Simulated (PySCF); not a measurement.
# LiTe⁻: the SCF solver's settings

Aim: find out which solver settings change the answer for LiTe⁻.

Computed with PySCF 2.14.0. Level: each script names its method and basis.

7 further runs of the same task are left out: 2 for a known fault of the program, 5 that didn't finish.

## Step 1: Starting geometry

LiTe⁻: 2 atoms, charge -1, spin multiplicity 1.

Bond lengths: Li1–Te2 2.516 Å.

## Step 2: The run that the others are compared with

The input, input.py:

```python
from pyscf import gto, dft

mol = gto.M(
    atom='Li 0 0 0; Te 0 0 2.516',
    basis='x2c-svpall',
    charge=-1,
    spin=0,
    symmetry=True,
    verbose=4,
)
mf = dft.RKS(mol, xc='wb97')
mf = mf.sfx2c1e()
mf.kernel()
mf.analyze()
print('orbital energies (hartree):', mf.mo_energy[..., max(0, mol.nelec[1]-3):mol.nelec[0]+3].round(4))
```

The run is started by

```sh
> python input.py
```

The log of this run is left out.

Base result: E(SCF) = -6801.313553 Eh, 11 cycles.

The bond length is a typed value, not an optimised one. The dipole of an ion depends on the origin.

## Step 3: DIIS space 2

Edit 1 changes DIIS space: default → 2.

Edit input.py of step 2 so:

```diff
@@ -12,2 +12,3 @@
 mf = mf.sfx2c1e()
+mf.diis_space = 2
 mf.kernel()
```

The run is started by

```sh
> python input.py
```

What it wrote:

```text
PySCF version 2.14.0

[INPUT] verbose = 4
[INPUT] num. atoms = 2
[INPUT] num. electrons = 56
[INPUT] charge = -1
[INPUT] spin (= nelec alpha-beta = 2S) = 0
[INPUT] symmetry True subgroup None
[INPUT] Mole.unit = angstrom
[INPUT] Symbol           X                Y                Z      unit          X                Y                Z       unit  Magmom
[INPUT]  1 Li     0.000000000000   0.000000000000   0.000000000000 AA    0.000000000000   0.000000000000   0.000000000000 Bohr   0.0
[INPUT]  2 Te     0.000000000000   0.000000000000   2.516000000000 AA    0.000000000000   0.000000000000   4.754550929406 Bohr   0.0

nuclear repulsion = 32.8106696754849
point group symmetry = Coov
symmetry origin: [0.         0.         4.49521179]
symmetry axis x: [1. 0. 0.]
symmetry axis y: [0. 1. 0.]
symmetry axis z: [0. 0. 1.]
num. orbitals of irrep A1 = 19
num. orbitals of irrep E1x = 10
num. orbitals of irrep E1y = 10
num. orbitals of irrep E2x = 3
num. orbitals of irrep E2y = 3
number of shells = 5
number of NR pGTOs = 121
number of NR cGTOs = 45
basis = x2c-svpall
ecp = {}

******** <class 'pyscf.x2c.sfx2c1e.sfX2C1eSymAdaptedRKS'> ********
method = sfX2C1eSymAdaptedRKS
initial guess = minao
damping factor = 0
level_shift factor = 0
DIIS = <class 'pyscf.scf.diis.CDIIS'>
diis_start_cycle = 1
diis_space = 2
diis_damp = 0
SCF conv_tol = 1e-09
SCF conv_tol_grad = None
SCF max_cycles = 50
direct_scf = True
direct_scf_tol = 1e-13
XC library pyscf.dft.libxc version 7.0.0
    S. Lehtola, C. Steigemann, M. J.T. Oliveira, and M. A.L. Marques.,  SoftwareX 7, 1–5 (2018)
XC functionals = wb97
    J.-D. Chai and M. Head-Gordon.,  J. Chem. Phys. 128, 084106 (2008)
radial grids:
    Treutler-Ahlrichs [JCP 102, 346 (1995); DOI:10.1063/1.469408] (M4) radial grids

becke partition: Becke, JCP 88, 2547 (1988); DOI:10.1063/1.454033
pruning grids: <function nwchem_prune>
grids dens level: 3
symmetrized grids: True
atomic radii adjust function: <function treutler_atomic_radii_adjust>
small_rho_cutoff = 0

******** <class 'pyscf.x2c.sfx2c1e.SpinFreeX2CHelper'> ********
approx = 1e
xuncontract = 1
Freeze 0 electrons in irreps []
    56 free electrons in irreps A1 E1x E1y E2x E2y
Set gradient conv threshold to 3.16228e-05
Initial guess from minao.
tot grids = 35680
init E= -6801.01481710445
HOMO (E1y) = -0.287966890467267  LUMO (A1) = -0.0541572818853803  gap/eV = 6.36228
cycle= 1 E= -6801.22143600193  delta_E= -0.207  |g|= 0.419  |ddm|= 1.36
HOMO (E1y) = 0.0715655510387092  LUMO (A1) = 0.129896509691031  gap/eV = 1.58727
cycle= 2 E= -6801.27510202753  delta_E= -0.0537  |g|= 0.34  |ddm|= 1.84
HOMO (E1y) = -0.0179874444102486  LUMO (A1) = 0.138007380023496  gap/eV = 4.24484
cycle= 3 E= -6801.31328676619  delta_E= -0.0382  |g|= 0.0173  |ddm|= 0.706
HOMO (E1y) = -0.0286074421775977  LUMO (A1) = 0.134940066687961  gap/eV = 4.45035
cycle= 4 E= -6801.31351113371  delta_E= -0.000224  |g|= 0.00818  |ddm|= 0.0707
HOMO (E1y) = -0.031741816061277  LUMO (A1) = 0.136533159270423  gap/eV = 4.57900
cycle= 5 E= -6801.31354285838  delta_E= -3.17e-05  |g|= 0.00343  |ddm|= 0.0352
HOMO (E1y) = -0.0313193368072204  LUMO (A1) = 0.136469524109542  gap/eV = 4.56577
cycle= 6 E= -6801.31355099464  delta_E= -8.14e-06  |g|= 0.00128  |ddm|= 0.0106
HOMO (E1y) = -0.0317868059164573  LUMO (A1) = 0.136496874239471  gap/eV = 4.57923
cycle= 7 E= -6801.31355258597  delta_E= -1.59e-06  |g|= 0.000472  |ddm|= 0.00705
HOMO (E1y) = -0.0319186777233009  LUMO (A1) = 0.136525073684871  gap/eV = 4.58359
cycle= 8 E= -6801.31355320325  delta_E= -6.17e-07  |g|= 0.000272  |ddm|= 0.00492
HOMO (E1y) = -0.0320721171449436  LUMO (A1) = 0.136517668325061  gap/eV = 4.58756
cycle= 9 E= -6801.31355337561  delta_E= -1.72e-07  |g|= 0.000122  |ddm|= 0.00258
HOMO (E1y) = -0.0320539558496724  LUMO (A1) = 0.136520264899222  gap/eV = 4.58714
cycle= 10 E= -6801.31355340321  delta_E= -2.76e-08  |g|= 9.06e-05  |ddm|= 0.000579
HOMO (E1y) = -0.0320806602029361  LUMO (A1) = 0.136520842358133  gap/eV = 4.58788
cycle= 11 E= -6801.31355341625  delta_E= -1.3e-08  |g|= 5.33e-05  |ddm|= 0.000382
HOMO (E1y) = -0.0320938195366017  LUMO (A1) = 0.136520702706003  gap/eV = 4.58823
cycle= 12 E= -6801.31355342642  delta_E= -1.02e-08  |g|= 3.85e-05  |ddm|= 0.000427
HOMO (E1y) = -0.0321124586887144  LUMO (A1) = 0.13652234506367  gap/eV = 4.58879
cycle= 13 E= -6801.31355342954  delta_E= -3.12e-09  |g|= 2.31e-05  |ddm|= 0.000254
HOMO (E1y) = -0.0321081032513006  LUMO (A1) = 0.136521713926936  gap/eV = 4.58865
cycle= 14 E= -6801.31355342991  delta_E= -3.78e-10  |g|= 2.18e-05  |ddm|= 6.31e-05
HOMO (E1y) = -0.0321135008797072  LUMO (A1) = 0.136522391325134  gap/eV = 4.58882
Extra cycle  E= -6801.31355343023  delta_E= -3.17e-10  |g|= 1.71e-05  |ddm|= 5.89e-05
converged SCF energy = -6801.31355343023
**** SCF Summaries ****
Total Energy =                       -6801.313553430230968
Nuclear Repulsion Energy =              32.810669675484903
One-electron Energy =                -9410.065926484434385
Two-electron Energy =                 2575.941703378718557
Two-electron Coulomb Energy =         2756.221922828444804
DFT Exchange-Correlation Energy =     -180.280219449726047
HOMO-LUMO gap [eV] =                     4.588816359613052
Wave-function symmetry id = 0
occupancy for each irrep:     A1  E1x  E1y  E2x  E2y
                              12    6    6    2    2
**** MO energy ****
MO #1 (A1 #1), energy= -1160.15207793401 occ= 2
MO #2 (A1 #2), energy= -177.91128475291 occ= 2
MO #3 (A1 #3), energy= -159.874318405148 occ= 2
MO #4 (E1x #1), energy= -159.873679617789 occ= 2
MO #5 (E1y #1), energy= -159.873679617789 occ= 2
MO #6 (A1 #4), energy= -35.3882172230325 occ= 2
MO #7 (A1 #5), energy= -29.5056039578545 occ= 2
MO #8 (E1x #2), energy= -29.50373521766 occ= 2
MO #9 (E1y #2), energy= -29.50373521766 occ= 2
MO #10 (A1 #6), energy= -20.5429745422313 occ= 2
MO #11 (E1x #3), energy= -20.542540702833 occ= 2
MO #12 (E1y #3), energy= -20.542540702833 occ= 2
MO #13 (E2x #1), energy= -20.5413494454487 occ= 2
MO #14 (E2y #1), energy= -20.5413494454487 occ= 2
MO #15 (A1 #7), energy= -5.95572699167275 occ= 2
MO #16 (A1 #8), energy= -4.12626928365646 occ= 2
MO #17 (E1x #4), energy= -4.12062398361732 occ= 2
MO #18 (E1y #4), energy= -4.12062398361732 occ= 2
MO #19 (A1 #9), energy= -1.89173084642702 occ= 2
MO #20 (A1 #10), energy= -1.412592301845 occ= 2
MO #21 (E1x #5), energy= -1.41052333684643 occ= 2
MO #22 (E1y #5), energy= -1.41052333684643 occ= 2
MO #23 (E2x #2), energy= -1.40563082564329 occ= 2
MO #24 (E2y #2), energy= -1.40563082564329 occ= 2
MO #25 (A1 #11), energy= -0.412574386021093 occ= 2
MO #26 (A1 #12), energy= -0.0565145507662852 occ= 2
MO #27 (E1x #6), energy= -0.0321135008797072 occ= 2
MO #28 (E1y #6), energy= -0.0321135008797072 occ= 2
MO #29 (A1 #13), energy= 0.136522391325134 occ= 0
MO #30 (A1 #14), energy= 0.236735375804997 occ= 0
MO #31 (E1x #7), energy= 0.272839671212408 occ= 0
MO #32 (E1y #7), energy= 0.272839671212408 occ= 0
MO #33 (A1 #15), energy= 0.391068191281824 occ= 0
MO #34 (A1 #16), energy= 0.604402840836764 occ= 0
MO #35 (A1 #17), energy= 0.681585439958861 occ= 0
MO #36 (E2x #3), energy= 0.746971295429151 occ= 0
MO #37 (E2y #3), energy= 0.746971295429151 occ= 0
MO #38 (E1x #8), energy= 0.752420546226352 occ= 0
MO #39 (E1y #8), energy= 0.752420546226352 occ= 0
MO #40 (E1x #9), energy= 0.847951986838829 occ= 0
MO #41 (E1y #9), energy= 0.847951986838829 occ= 0
MO #42 (E1x #10), energy= 0.900828623322786 occ= 0
MO #43 (E1y #10), energy= 0.900828623322786 occ= 0
MO #44 (A1 #18), energy= 0.932667681536621 occ= 0
MO #45 (A1 #19), energy= 1.09311595377316 occ= 0
 ** Mulliken pop on meta-lowdin orthogonal AOs  **
 ** Mulliken pop  **
pop of  0 Li 1s           1.99932
pop of  0 Li 2s           0.53207
pop of  0 Li 3s           0.00015
pop of  0 Li 2px          0.07631
pop of  0 Li 2py          0.07631
pop of  0 Li 2pz          0.00348
pop of  0 Li 3px          0.00423
pop of  0 Li 3py          0.00423
pop of  0 Li 3pz          0.00712
pop of  1 Te 1s           2.00000
pop of  1 Te 2s           2.00000
pop of  1 Te 3s           2.00000
pop of  1 Te 4s           2.00000
pop of  1 Te 5s           1.91326
pop of  1 Te 6s           0.00310
pop of  1 Te 2px          2.00000
pop of  1 Te 2py          2.00000
pop of  1 Te 2pz          2.00000
pop of  1 Te 3px          1.99999
pop of  1 Te 3py          1.99999
pop of  1 Te 3pz          1.99999
pop of  1 Te 4px          1.99999
pop of  1 Te 4py          1.99999
pop of  1 Te 4pz          1.99999
pop of  1 Te 5px          1.91191
pop of  1 Te 5py          1.91191
pop of  1 Te 5pz          1.53735
pop of  1 Te 6px          0.00496
pop of  1 Te 6py          0.00496
pop of  1 Te 6pz          0.00058
pop of  1 Te 3dxy         2.00000
pop of  1 Te 3dyz         2.00000
pop of  1 Te 3dz^2        1.99999
pop of  1 Te 3dxz         2.00000
pop of  1 Te 3dx2-y2      2.00000
pop of  1 Te 4dxy         1.99998
pop of  1 Te 4dyz         1.99995
pop of  1 Te 4dz^2        1.99990
pop of  1 Te 4dxz         1.99995
pop of  1 Te 4dx2-y2      1.99998
pop of  1 Te 5dxy         0.00002
pop of  1 Te 5dyz         0.00266
pop of  1 Te 5dz^2        0.00372
pop of  1 Te 5dxz         0.00266
pop of  1 Te 5dx2-y2      0.00002
 ** Mulliken atomic charges  **
charge of    0Li =      0.29679
charge of    1Te =     -1.29679
Dipole moment(X, Y, Z, Debye):  0.00000,  0.00000, -14.34907
orbital energies (hartree): [-0.0565 -0.0321 -0.0321  0.1365  0.2367  0.2728]
```

Run time: 6.9 s. Hardware: 1 thread, shared host.

This run: E(SCF) = -6801.313553 Eh (no change), 14 cycles.

## Step 4: Point-group symmetry off

Edit 2 changes point-group symmetry: on → off.

Edit input.py of step 2 so:

```diff
@@ -7,3 +7,2 @@
     spin=0,
-    symmetry=True,
     verbose=4,
```

The run is started by

```sh
> python input.py
```

What it wrote:

```text
[... 7 set-up lines left out, the same as in an earlier log ...]
[INPUT] symmetry False subgroup None
[... 12 set-up lines left out, the same as in an earlier log ...]
******** <class 'pyscf.x2c.sfx2c1e.sfX2C1eRKS'> ********
method = sfX2C1eRKS
[... 5 set-up lines left out, the same as in an earlier log ...]
diis_space = 8
[... 16 set-up lines left out, the same as in an earlier log ...]
symmetrized grids: False
[... 9 set-up lines left out, the same as in an earlier log ...]
init E= -6801.01481710445
  HOMO = -0.287966890452239  LUMO = -0.0541572818853868  gap/eV = 6.36228
cycle= 1 E= -6801.22143565558  delta_E= -0.207  |g|= 0.419  |ddm|= 1.36
  HOMO = 0.0715656793225547  LUMO = 0.129896530151233  gap/eV = 1.58726
cycle= 2 E= -6801.27510222588  delta_E= -0.0537  |g|= 0.34  |ddm|= 1.84
  HOMO = -0.0179880426879  LUMO = 0.138007452022855  gap/eV = 4.24485
cycle= 3 E= -6801.31328678412  delta_E= -0.0382  |g|= 0.0173  |ddm|= 0.706
  HOMO = -0.0274578936106928  LUMO = 0.135159865319678  gap/eV = 4.42505
cycle= 4 E= -6801.31350685789  delta_E= -0.00022  |g|= 0.00864  |ddm|= 0.0645
  HOMO = -0.0302314595475169  LUMO = 0.136396701821453  gap/eV = 4.53418
cycle= 5 E= -6801.31354512491  delta_E= -3.83e-05  |g|= 0.00258  |ddm|= 0.0308
  HOMO = -0.031535598169845  LUMO = 0.136537931268851  gap/eV = 4.57351
cycle= 6 E= -6801.31355190124  delta_E= -6.78e-06  |g|= 0.000738  |ddm|= 0.0167
  HOMO = -0.0319677538269008  LUMO = 0.136516722669714  gap/eV = 4.58470
cycle= 7 E= -6801.3135532536  delta_E= -1.35e-06  |g|= 0.00021  |ddm|= 0.00932
  HOMO = -0.0320632794824286  LUMO = 0.136519783651101  gap/eV = 4.58738
cycle= 8 E= -6801.31355339544  delta_E= -1.42e-07  |g|= 8.02e-05  |ddm|= 0.00223
  HOMO = -0.0321047638703499  LUMO = 0.136519021471377  gap/eV = 4.58849
cycle= 9 E= -6801.31355342715  delta_E= -3.17e-08  |g|= 3.04e-05  |ddm|= 0.000967
  HOMO = -0.0321157212787068  LUMO = 0.13652224384532  gap/eV = 4.58887
cycle= 10 E= -6801.31355343049  delta_E= -3.34e-09  |g|= 3.07e-06  |ddm|= 0.000345
  HOMO = -0.0321159464190899  LUMO = 0.136522475544756  gap/eV = 4.58889
cycle= 11 E= -6801.31355343051  delta_E= -2.18e-11  |g|= 8.69e-07  |ddm|= 3.25e-05
  HOMO = -0.0321161851423373  LUMO = 0.136522582011906  gap/eV = 4.58889
Extra cycle  E= -6801.31355343051  delta_E= -9.09e-13  |g|= 4.08e-07  |ddm|= 4.53e-06
converged SCF energy = -6801.31355343051
**** SCF Summaries ****
Total Energy =                       -6801.313553430511092
Nuclear Repulsion Energy =              32.810669675484903
One-electron Energy =                -9410.065720393304218
Two-electron Energy =                 2575.941497287308266
Two-electron Coulomb Energy =         2756.221713465816265
DFT Exchange-Correlation Energy =     -180.280216178507914
HOMO-LUMO gap [eV] =                     4.588894590971005
**** MO energy ****
MO #1   energy= -1160.15207389588  occ= 2
MO #2   energy= -177.911281072777  occ= 2
MO #3   energy= -159.874314877556  occ= 2
MO #4   energy= -159.873675765797  occ= 2
MO #5   energy= -159.873675765792  occ= 2
MO #6   energy= -35.3882144418866  occ= 2
MO #7   energy= -29.5056017609793  occ= 2
MO #8   energy= -29.503732132      occ= 2
MO #9   energy= -29.5037321319878  occ= 2
MO #10  energy= -20.5429720443315  occ= 2
MO #11  energy= -20.542538014243   occ= 2
MO #12  energy= -20.5425380142416  occ= 2
MO #13  energy= -20.5413475732764  occ= 2
MO #14  energy= -20.5413461822331  occ= 2
MO #15  energy= -5.95572589848767  occ= 2
MO #16  energy= -4.12626971777428  occ= 2
MO #17  energy= -4.12062241709717  occ= 2
MO #18  energy= -4.12062241706925  occ= 2
MO #19  energy= -1.8917329824375   occ= 2
MO #20  energy= -1.41259298933763  occ= 2
MO #21  energy= -1.41052350050421  occ= 2
MO #22  energy= -1.41052350049766  occ= 2
MO #23  energy= -1.40563998379091  occ= 2
MO #24  energy= -1.4056293956648   occ= 2
MO #25  energy= -0.41257659706546  occ= 2
MO #26  energy= -0.0565150326495238 occ= 2
MO #27  energy= -0.0321161851601266 occ= 2
MO #28  energy= -0.0321161851423373 occ= 2
MO #29  energy= 0.136522582011906  occ= 0
MO #30  energy= 0.236737087474929  occ= 0
MO #31  energy= 0.272838159106761  occ= 0
MO #32  energy= 0.272838159125647  occ= 0
MO #33  energy= 0.391067492285559  occ= 0
MO #34  energy= 0.604401303450294  occ= 0
MO #35  energy= 0.681583108465344  occ= 0
MO #36  energy= 0.746969585972857  occ= 0
MO #37  energy= 0.746972205444694  occ= 0
MO #38  energy= 0.752418104097119  occ= 0
MO #39  energy= 0.752418104099662  occ= 0
MO #40  energy= 0.847949451124483  occ= 0
MO #41  energy= 0.84794945113461   occ= 0
MO #42  energy= 0.900827197367989  occ= 0
MO #43  energy= 0.900827197386734  occ= 0
MO #44  energy= 0.932664728488636  occ= 0
MO #45  energy= 1.09311364184236   occ= 0
 ** Mulliken pop on meta-lowdin orthogonal AOs  **
 ** Mulliken pop  **
pop of  0 Li 1s           1.99932
pop of  0 Li 2s           0.53212
pop of  0 Li 3s           0.00015
pop of  0 Li 2px          0.07630
pop of  0 Li 2py          0.07630
pop of  0 Li 2pz          0.00348
pop of  0 Li 3px          0.00423
pop of  0 Li 3py          0.00423
pop of  0 Li 3pz          0.00712
pop of  1 Te 1s           2.00000
pop of  1 Te 2s           2.00000
pop of  1 Te 3s           2.00000
pop of  1 Te 4s           2.00000
pop of  1 Te 5s           1.91326
pop of  1 Te 6s           0.00310
pop of  1 Te 2px          2.00000
pop of  1 Te 2py          2.00000
pop of  1 Te 2pz          2.00000
pop of  1 Te 3px          1.99999
pop of  1 Te 3py          1.99999
pop of  1 Te 3pz          1.99999
pop of  1 Te 4px          1.99999
pop of  1 Te 4py          1.99999
pop of  1 Te 4pz          1.99999
pop of  1 Te 5px          1.91192
pop of  1 Te 5py          1.91192
pop of  1 Te 5pz          1.53730
pop of  1 Te 6px          0.00496
pop of  1 Te 6py          0.00496
pop of  1 Te 6pz          0.00058
pop of  1 Te 3dxy         2.00000
pop of  1 Te 3dyz         2.00000
pop of  1 Te 3dz^2        1.99999
pop of  1 Te 3dxz         2.00000
pop of  1 Te 3dx2-y2      2.00000
pop of  1 Te 4dxy         1.99998
pop of  1 Te 4dyz         1.99995
pop of  1 Te 4dz^2        1.99990
pop of  1 Te 4dxz         1.99995
pop of  1 Te 4dx2-y2      1.99998
pop of  1 Te 5dxy         0.00002
pop of  1 Te 5dyz         0.00266
pop of  1 Te 5dz^2        0.00372
pop of  1 Te 5dxz         0.00266
pop of  1 Te 5dx2-y2      0.00002
 ** Mulliken atomic charges  **
charge of    0Li =      0.29676
charge of    1Te =     -1.29676
Dipole moment(X, Y, Z, Debye):  0.00000,  0.00000, -14.34870
orbital energies (hartree): [-0.0565 -0.0321 -0.0321  0.1365  0.2367  0.2728]
```

It took 5.9 s on 1 thread, shared host.

Outcome: E(SCF) = -6801.313553 Eh (no change), 11 cycles.

[end of part 1 of 2]
